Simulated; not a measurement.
**Ni3Ge: a line through an energy map**

How does the energy of Ni3Ge (Pm-3m, No. 221; 4 atoms in the cell) vary with total spin moment of the cell, held fixed, at volume per atom = 11.89 Å³?

Computed with an electronic-structure code (DFT LDA, scalar-relativistic, plane waves, PAW, unless a step's input says otherwise).

27 further runs of the same task are left out: 27 set aside as unsound or not needed.

**1. The starting structure**

It takes space group Pm-3m (No. 221, cubic). Conventional cell: a = 3.489 Å, b = 3.489 Å, c = 3.489 Å, α = 90.00°, β = 90.00°, γ = 90.00°. Around Ni (site symmetry 4/mmm) lie 8 Ni at 2.47 Å and 4 Ge at 2.47 Å. Ge (site symmetry m-3m) is surrounded by 12 Ni at 2.47 Å.

As a file:

```
Ni Ge
1.0
     3.48870    0.00000    0.00000
     0.00000    3.48870    0.00000
     0.00000    0.00000    3.48870
Ni Ge
3 1
Direct
  0.50000 0.00000 0.50000
  0.00000 0.50000 0.50000
  0.50000 0.50000 0.00000
  0.00000 0.00000 0.00000
```

It goes back to an entry of the Materials Project, which need not be the stable form.

It is the result of an earlier relaxation at this level (volume 10.62 Å³/atom; gap on the mesh: none (metal)).

**2. What is varied**

The energy is mapped over volume and a fixed ferromagnetic moment.

- volume per atom: 7 values from 8.71 to 12.53 Å³
- total spin moment of the cell, held fixed: 9 values from 0.000 to 3.000 μB

Nothing else is relaxed (shape and fractional coordinates fixed). Points are written as (first, second).

**3. Grid point (11.89 Å³, 0.000 μB)**

Input file input.yaml:

```yaml
crystal:
  lattice:
    - [3.6230008795, 0.0, 0.0]
    - [0.0, 3.6230008795, 0.0]
    - [0.0, 0.0, 3.6230008795]
  atoms:
    - { symbol: Ni, position: [0.5, 0.0, 0.5] }
    - { symbol: Ni, position: [0.0, 0.5, 0.5] }
    - { symbol: Ni, position: [0.5, 0.5, 0.0] }
    - { symbol: Ge, position: [0.0, 0.0, 0.0] }
basis:
  ecutwfc: 520.0
kpoints:
  mp_grid: { grid: [12, 12, 12] }
hamiltonian:
  xc: lda
  pseudopotentials: { kind: paw }
scf:
  occupations: { method: gaussian, width: 0.15 }
  lower_state_search: "off"
output:
  forces: true
  stress: true
  eigenvalues: true
```

Launch:

```bash
dft run input.yaml --threads 4 --pin off --max-ram 8192MiB --backend cpu --events-out ev --progress --plain --runs-dir out
```

The program printed (excerpt; [...] marks lines left out):

```text
Warning: RAYON_NUM_THREADS=4 ignored (pool sized by the plan → 4); use --threads N
[...]
Pseudopotentials: kind: paw
Pseudopotential: Ni, paw, valence charge 18, recommended cutoff 420 eV (normal), Ni.paw
Pseudopotential: Ge, paw, valence charge 14, recommended cutoff 420 eV (normal), Ge.paw
Functional definition: SPW92
[...]
Crystal: 4 atoms, lattice volume = 47.556 Å³
Basis set: ecut = 520 eV, 1309 PW (Γ)
Bands: 41, of which v1, the nominal top of the filled ones, is band 34 counted from 1 (33 counted from 0)
Symmetry: 48 space group operations
Space group: Pm-3m (ITA 221), of the structure as read, at distance tolerance 3.6e-5 Å
k-points: 84 of 1728
[...]
SCF iter   1: F=—  HF=-21536.945867 eV  |F-HF|=—  |Δ(HF+E_count)|=         —  Δρ=1.90e-2  dr2=7.09e-2  ethr=1.77e-3  ⟨swp⟩=5.4  Hψ=11038  notcnv=0  defer=2
[...]
SCF iter   8: F=-21536.929777 eV  HF=-21536.929777 eV  |F-HF|=1.93e-8  |Δ(HF+E_count)|=   6.48e-8  Δρ=7.82e-6  dr2=3.15e-8  ethr=1.47e-10  ⟨swp⟩=4.2  Hψ=12573  notcnv=0
[...]
SCF converged after 8 iterations
Free energy (F): -21536.929777 eV
[...]
E sigma→0 (E₀):  -21536.918533 eV
Entropy (-TS):   -0.022488 eV (-5.622 meV/atom)
Fermi energy:    16.593590 eV
[...]
--- Forces (eV/Å), atoms counted from 1 ---
  atom   1  Ni     0.00000000    -0.00000000     0.00000000
  atom   2  Ni     0.00000000     0.00000000    -0.00000000
  atom   3  Ni     0.00000000    -0.00000000    -0.00000000
  atom   4  Ge     0.00000000    -0.00000000    -0.00000000
[...]
--- Stress (GPa, compression-positive) ---
      -20.476002      -0.000000      -0.000000
       -0.000000     -20.476002       0.000000
        0.000000       0.000000     -20.476002
  P = ⅓ Tr σ = -20.4760 GPa (-204.760 kbar)
--- Band table (eV; the first three rows and the last of 84) ---
[...]
```

It took 6.8 s on 4 threads of Arm Neoverse N1, shared host; peak memory 0.47 GiB.

**4. Point (11.89 Å³, 0.375 μB)**

input.yaml: that of step 3 with these lines changed.

```diff
@@ -6,5 +6,5 @@
   atoms:
-    - { symbol: Ni, position: [0.5, 0.0, 0.5] }
-    - { symbol: Ni, position: [0.0, 0.5, 0.5] }
-    - { symbol: Ni, position: [0.5, 0.5, 0.0] }
+    - { symbol: Ni, position: [0.5, 0.0, 0.5], spin: 0.125 }
+    - { symbol: Ni, position: [0.0, 0.5, 0.5], spin: 0.125 }
+    - { symbol: Ni, position: [0.5, 0.5, 0.0], spin: 0.125 }
     - { symbol: Ge, position: [0.0, 0.0, 0.0] }
@@ -24 +24,6 @@
   eigenvalues: true
+  populations: true
+magnetization:
+  spin_polarized: true
+  initial_magnetization: 0.375
+  spin_locking: { lock_magnetization: hard }
```

Launch:

```bash
dft run input.yaml --threads 4 --pin off --max-ram 8192MiB --backend cpu --events-out ev --progress --plain --runs-dir out
```

The program printed (excerpt; [...] marks lines left out):

```text
[...]
SCF converged after 11 iterations
Stability checked in part: among states of this total moment the steps that led to this state did not find it unstable. No probe was made; neither looks for a lower state of another moment (fixed_total_moment; see scf.lower_state_search)
Magnetization: 0.3750 μB (34.1875 up, 33.8125 down)
Absolute magnetization: 0.4203 μB (∫|ρ↑−ρ↓|, with the PAW one-centre terms)
Spin contamination: 0.0013 ħ² per cell (⟨S²⟩ above its minimum at these occupations)
Per-site moments (μB) at R_I (Å): [(0.13160247064991615, 1.0567625021824512), (0.13160247064991742, 1.0567625021824512), (0.13160247064991742, 1.0567625021824512), (-0.0026871414330052867, 1.0567625021824512)]
Free energy (F): -21536.905192 eV
[...]
E sigma→0 (E₀):  -21536.890613 eV
Entropy (-TS):   -0.029159 eV (-7.290 meV/atom)
Fermi energy:    16.669373 (↑ 16.808030, ↓ 16.530717) eV
[...]
--- Forces (eV/Å), atoms counted from 1 ---
  atom   1  Ni    -0.00000000    -0.00000000     0.00000000
  atom   2  Ni     0.00000000     0.00000000     0.00000000
  atom   3  Ni     0.00000000    -0.00000000    -0.00000000
  atom   4  Ge     0.00000000     0.00000000     0.00000000
[...]
--- Stress (GPa, compression-positive) ---
      -20.331392      -0.000000       0.000000
       -0.000000     -20.331392       0.000000
       -0.000000       0.000000     -20.331392
  P = ⅓ Tr σ = -20.3314 GPa (-203.314 kbar)
--- Band table (eV; the first three rows and the last of 168) ---
[...]
--- Löwdin populations: 4 sites ---
  site symbol       q [e]    m [muB]
     0     Ni     17.6234     0.1282
     1     Ni     17.6234     0.1282
     2     Ni     17.6234     0.1282
     3     Ge     14.5338     0.0009
  spilling = 0.008765 (of n_electrons = 68.000000)
```

It took 22 s on 4 threads of Arm Neoverse N1, shared host; peak memory 0.6 GiB.

**5. The run at (11.89 Å³, 0.750 μB)**

input.yaml: that of step 4 with these lines changed.

```diff
@@ -6,5 +6,5 @@
   atoms:
-    - { symbol: Ni, position: [0.5, 0.0, 0.5], spin: 0.125 }
-    - { symbol: Ni, position: [0.0, 0.5, 0.5], spin: 0.125 }
-    - { symbol: Ni, position: [0.5, 0.5, 0.0], spin: 0.125 }
+    - { symbol: Ni, position: [0.5, 0.0, 0.5], spin: 0.25 }
+    - { symbol: Ni, position: [0.0, 0.5, 0.5], spin: 0.25 }
+    - { symbol: Ni, position: [0.5, 0.5, 0.0], spin: 0.25 }
     - { symbol: Ge, position: [0.0, 0.0, 0.0] }
@@ -27,3 +27,3 @@
   spin_polarized: true
-  initial_magnetization: 0.375
+  initial_magnetization: 0.75
   spin_locking: { lock_magnetization: hard }
```

Launch:

```bash
dft run input.yaml --threads 4 --pin off --max-ram 8192MiB --backend cpu --events-out ev --progress --plain --runs-dir out
```

The program printed (excerpt; [...] marks lines left out):

```text
[...]
SCF converged after 10 iterations
Stability checked in part: among states of this total moment the steps that led to this state did not find it unstable. No probe was made; neither looks for a lower state of another moment (fixed_total_moment; see scf.lower_state_search)
Magnetization: 0.7500 μB (34.3750 up, 33.6250 down)
Absolute magnetization: 0.8072 μB (∫|ρ↑−ρ↓|, with the PAW one-centre terms)
Spin contamination: 0.0040 ħ² per cell (⟨S²⟩ above its minimum at these occupations)
Per-site moments (μB) at R_I (Å): [(0.25751619655940333, 1.0567625021824512), (0.2575161965594035, 1.0567625021824512), (0.2575161965594034, 1.0567625021824512), (0.0016391162474697113, 1.0567625021824512)]
Free energy (F): -21536.836761 eV
[...]
E sigma→0 (E₀):  -21536.816297 eV
Entropy (-TS):   -0.040929 eV (-10.232 meV/atom)
Fermi energy:    16.703482 (↑ 16.917842, ↓ 16.489122) eV
[...]
--- Forces (eV/Å), atoms counted from 1 ---
  atom   1  Ni     0.00000000    -0.00000000     0.00000000
  atom   2  Ni     0.00000000     0.00000000    -0.00000000
  atom   3  Ni    -0.00000000    -0.00000000     0.00000000
  atom   4  Ge     0.00000000    -0.00000000     0.00000000
[...]
--- Stress (GPa, compression-positive) ---
      -19.861016       0.000000       0.000000
        0.000000     -19.861016       0.000000
        0.000000       0.000000     -19.861016
  P = ⅓ Tr σ = -19.8610 GPa (-198.610 kbar)
--- Band table (eV; the first three rows and the last of 168) ---
[...]
--- Löwdin populations: 4 sites ---
  site symbol       q [e]    m [muB]
     0     Ni     17.6154     0.2491
     1     Ni     17.6154     0.2491
     2     Ni     17.6154     0.2491
     3     Ge     14.5574     0.0215
  spilling = 0.008768 (of n_electrons = 68.000000)
```

Run time: 20 s. Hardware: 4 threads of Arm Neoverse N1, shared host; peak memory 0.6 GiB.

**6. Point (11.89 Å³, 1.125 μB)**

input.yaml: that of step 5 with these lines changed.

```diff
@@ -6,5 +6,5 @@
   atoms:
-    - { symbol: Ni, position: [0.5, 0.0, 0.5], spin: 0.25 }
-    - { symbol: Ni, position: [0.0, 0.5, 0.5], spin: 0.25 }
-    - { symbol: Ni, position: [0.5, 0.5, 0.0], spin: 0.25 }
+    - { symbol: Ni, position: [0.5, 0.0, 0.5], spin: 0.375 }
+    - { symbol: Ni, position: [0.0, 0.5, 0.5], spin: 0.375 }
+    - { symbol: Ni, position: [0.5, 0.5, 0.0], spin: 0.375 }
     - { symbol: Ge, position: [0.0, 0.0, 0.0] }
@@ -27,3 +27,3 @@
   spin_polarized: true
-  initial_magnetization: 0.75
+  initial_magnetization: 1.125
   spin_locking: { lock_magnetization: hard }
```

Launch:

```bash
dft run input.yaml --threads 4 --pin off --max-ram 8192MiB --backend cpu --events-out ev --progress --plain --runs-dir out
```

The program printed (excerpt; [...] marks lines left out):

```text
Warning: output.stress: scf.convergence.dr2_threshold = 1e-7 eV (the SCF's general default) is looser than the 4e-10 eV advised for a printed stress (1e-10 eV for each atom of the cell: 4). What an SCF threshold leaves in a stress goes as its square root, and in the free energy as the [...]
Warning: RAYON_NUM_THREADS=4 ignored (pool sized by the plan → 4); use --threads N
[...]
[... 4 set-up lines as earlier in the session ...]
[...]
Crystal: 4 atoms, lattice volume = 47.556 Å³
Basis set: ecut = 520 eV, 1309 PW (Γ)
Bands: 42, of which v1, the nominal top of the filled ones, is band 34 counted from 1 (33 counted from 0)
[... 2 set-up lines as earlier in the session ...]
Magnetic group: BNS 221.92 (UNI 1594), of the structure as read, at distance tolerance 3.6e-5 Å
k-points: 84 of 1728
[...]
Per-site moments (μB) at R_I (Å): [(0.3816097648179116, 1.0567625021824512), (0.3816097648179113, 1.0567625021824512), (0.38160976481791203, 1.0567625021824512), (0.008171280723702542, 1.0567625021824512)]
Free energy (F): -21536.748061 eV
[...]
E sigma→0 (E₀):  -21536.726890 eV
Entropy (-TS):   -0.042343 eV (-10.586 meV/atom)
Fermi energy:    16.707082 (↑ 16.965433, ↓ 16.448730) eV
[...]
--- Forces (eV/Å), atoms counted from 1 ---
  atom   1  Ni    -0.00000000    -0.00000000     0.00000000
  atom   2  Ni     0.00000000    -0.00000000    -0.00000000
  atom   3  Ni     0.00000000    -0.00000000     0.00000000
  atom   4  Ge     0.00000000    -0.00000000     0.00000000
[...]
--- Stress (GPa, compression-positive) ---
      -19.204825      -0.000000       0.000000
        0.000000     -19.204825       0.000000
        0.000000       0.000000     -19.204825
  P = ⅓ Tr σ = -19.2048 GPa (-192.048 kbar)
--- Band table (eV; the first three rows and the last of 168) ---
[...]
--- Löwdin populations: 4 sites ---
  site symbol       q [e]    m [muB]
     0     Ni     17.6067     0.3681
     1     Ni     17.6067     0.3681
     2     Ni     17.6067     0.3681
     3     Ge     14.5839     0.0472
  spilling = 0.008765 (of n_electrons = 68.000000)
```

Run time: 21 s. Hardware: 4 threads of Arm Neoverse N1, shared host; peak memory 0.6 GiB.

**7. The run at (11.89 Å³, 1.500 μB)**

input.yaml: that of step 6 with these lines changed.

```diff
@@ -6,5 +6,5 @@
   atoms:
-    - { symbol: Ni, position: [0.5, 0.0, 0.5], spin: 0.375 }
-    - { symbol: Ni, position: [0.0, 0.5, 0.5], spin: 0.375 }
-    - { symbol: Ni, position: [0.5, 0.5, 0.0], spin: 0.375 }
+    - { symbol: Ni, position: [0.5, 0.0, 0.5], spin: 0.5 }
+    - { symbol: Ni, position: [0.0, 0.5, 0.5], spin: 0.5 }
+    - { symbol: Ni, position: [0.5, 0.5, 0.0], spin: 0.5 }
     - { symbol: Ge, position: [0.0, 0.0, 0.0] }
@@ -27,3 +27,3 @@
   spin_polarized: true
-  initial_magnetization: 1.125
+  initial_magnetization: 1.5
   spin_locking: { lock_magnetization: hard }
```

Launch:

```bash
dft run input.yaml --threads 4 --pin off --max-ram 8192MiB --backend cpu --events-out ev --progress --plain --runs-dir out
```

The program printed (excerpt; [...] marks lines left out):

```text
[...]
SCF converged after 11 iterations
Stability checked in part: among states of this total moment the steps that led to this state did not find it unstable. No probe was made; neither looks for a lower state of another moment (fixed_total_moment; see scf.lower_state_search)
an eigenvalue changed by more than its tolerance at an iteration that met the thresholds in force, so the SCF went on 1 time: the last check found none over its tolerance
Magnetization: 1.5000 μB (34.7500 up, 33.2500 down)
Absolute magnetization: 1.5639 μB (∫|ρ↑−ρ↓|, with the PAW one-centre terms)
Spin contamination: 0.0104 ħ² per cell (⟨S²⟩ above its minimum at these occupations)
Per-site moments (μB) at R_I (Å): [(0.5015160436333157, 1.0567625021824512), (0.5015160436333159, 1.0567625021824512), (0.5015160436333165, 1.0567625021824512), (0.01954858205085418, 1.0567625021824512)]
Free energy (F): -21536.641085 eV
[...]
E sigma→0 (E₀):  -21536.623208 eV
Entropy (-TS):   -0.035753 eV (-8.938 meV/atom)
Fermi energy:    16.708293 (↑ 17.025847, ↓ 16.390738) eV
[...]
--- Forces (eV/Å), atoms counted from 1 ---
  atom   1  Ni     0.00000000    -0.00000000     0.00000000
  atom   2  Ni     0.00000000    -0.00000000    -0.00000000
  atom   3  Ni     0.00000000    -0.00000000    -0.00000000
  atom   4  Ge     0.00000000     0.00000000    -0.00000000
[...]
--- Stress (GPa, compression-positive) ---
      -18.404649       0.000000       0.000000
        0.000000     -18.404649       0.000000
        0.000000       0.000000     -18.404649
  P = ⅓ Tr σ = -18.4046 GPa (-184.046 kbar)
--- Band table (eV; the first three rows and the last of 168) ---
[...]
--- Löwdin populations: 4 sites ---
  site symbol       q [e]    m [muB]
     0     Ni     17.5965     0.4823
     1     Ni     17.5965     0.4823
     2     Ni     17.5965     0.4823
     3     Ge     14.6146     0.0846
  spilling = 0.008761 (of n_electrons = 68.000000)
```

Run time: 21 s. Hardware: 4 threads of Arm Neoverse N1, shared host; peak memory 0.6 GiB.

(Continued in part 2 of 2.)
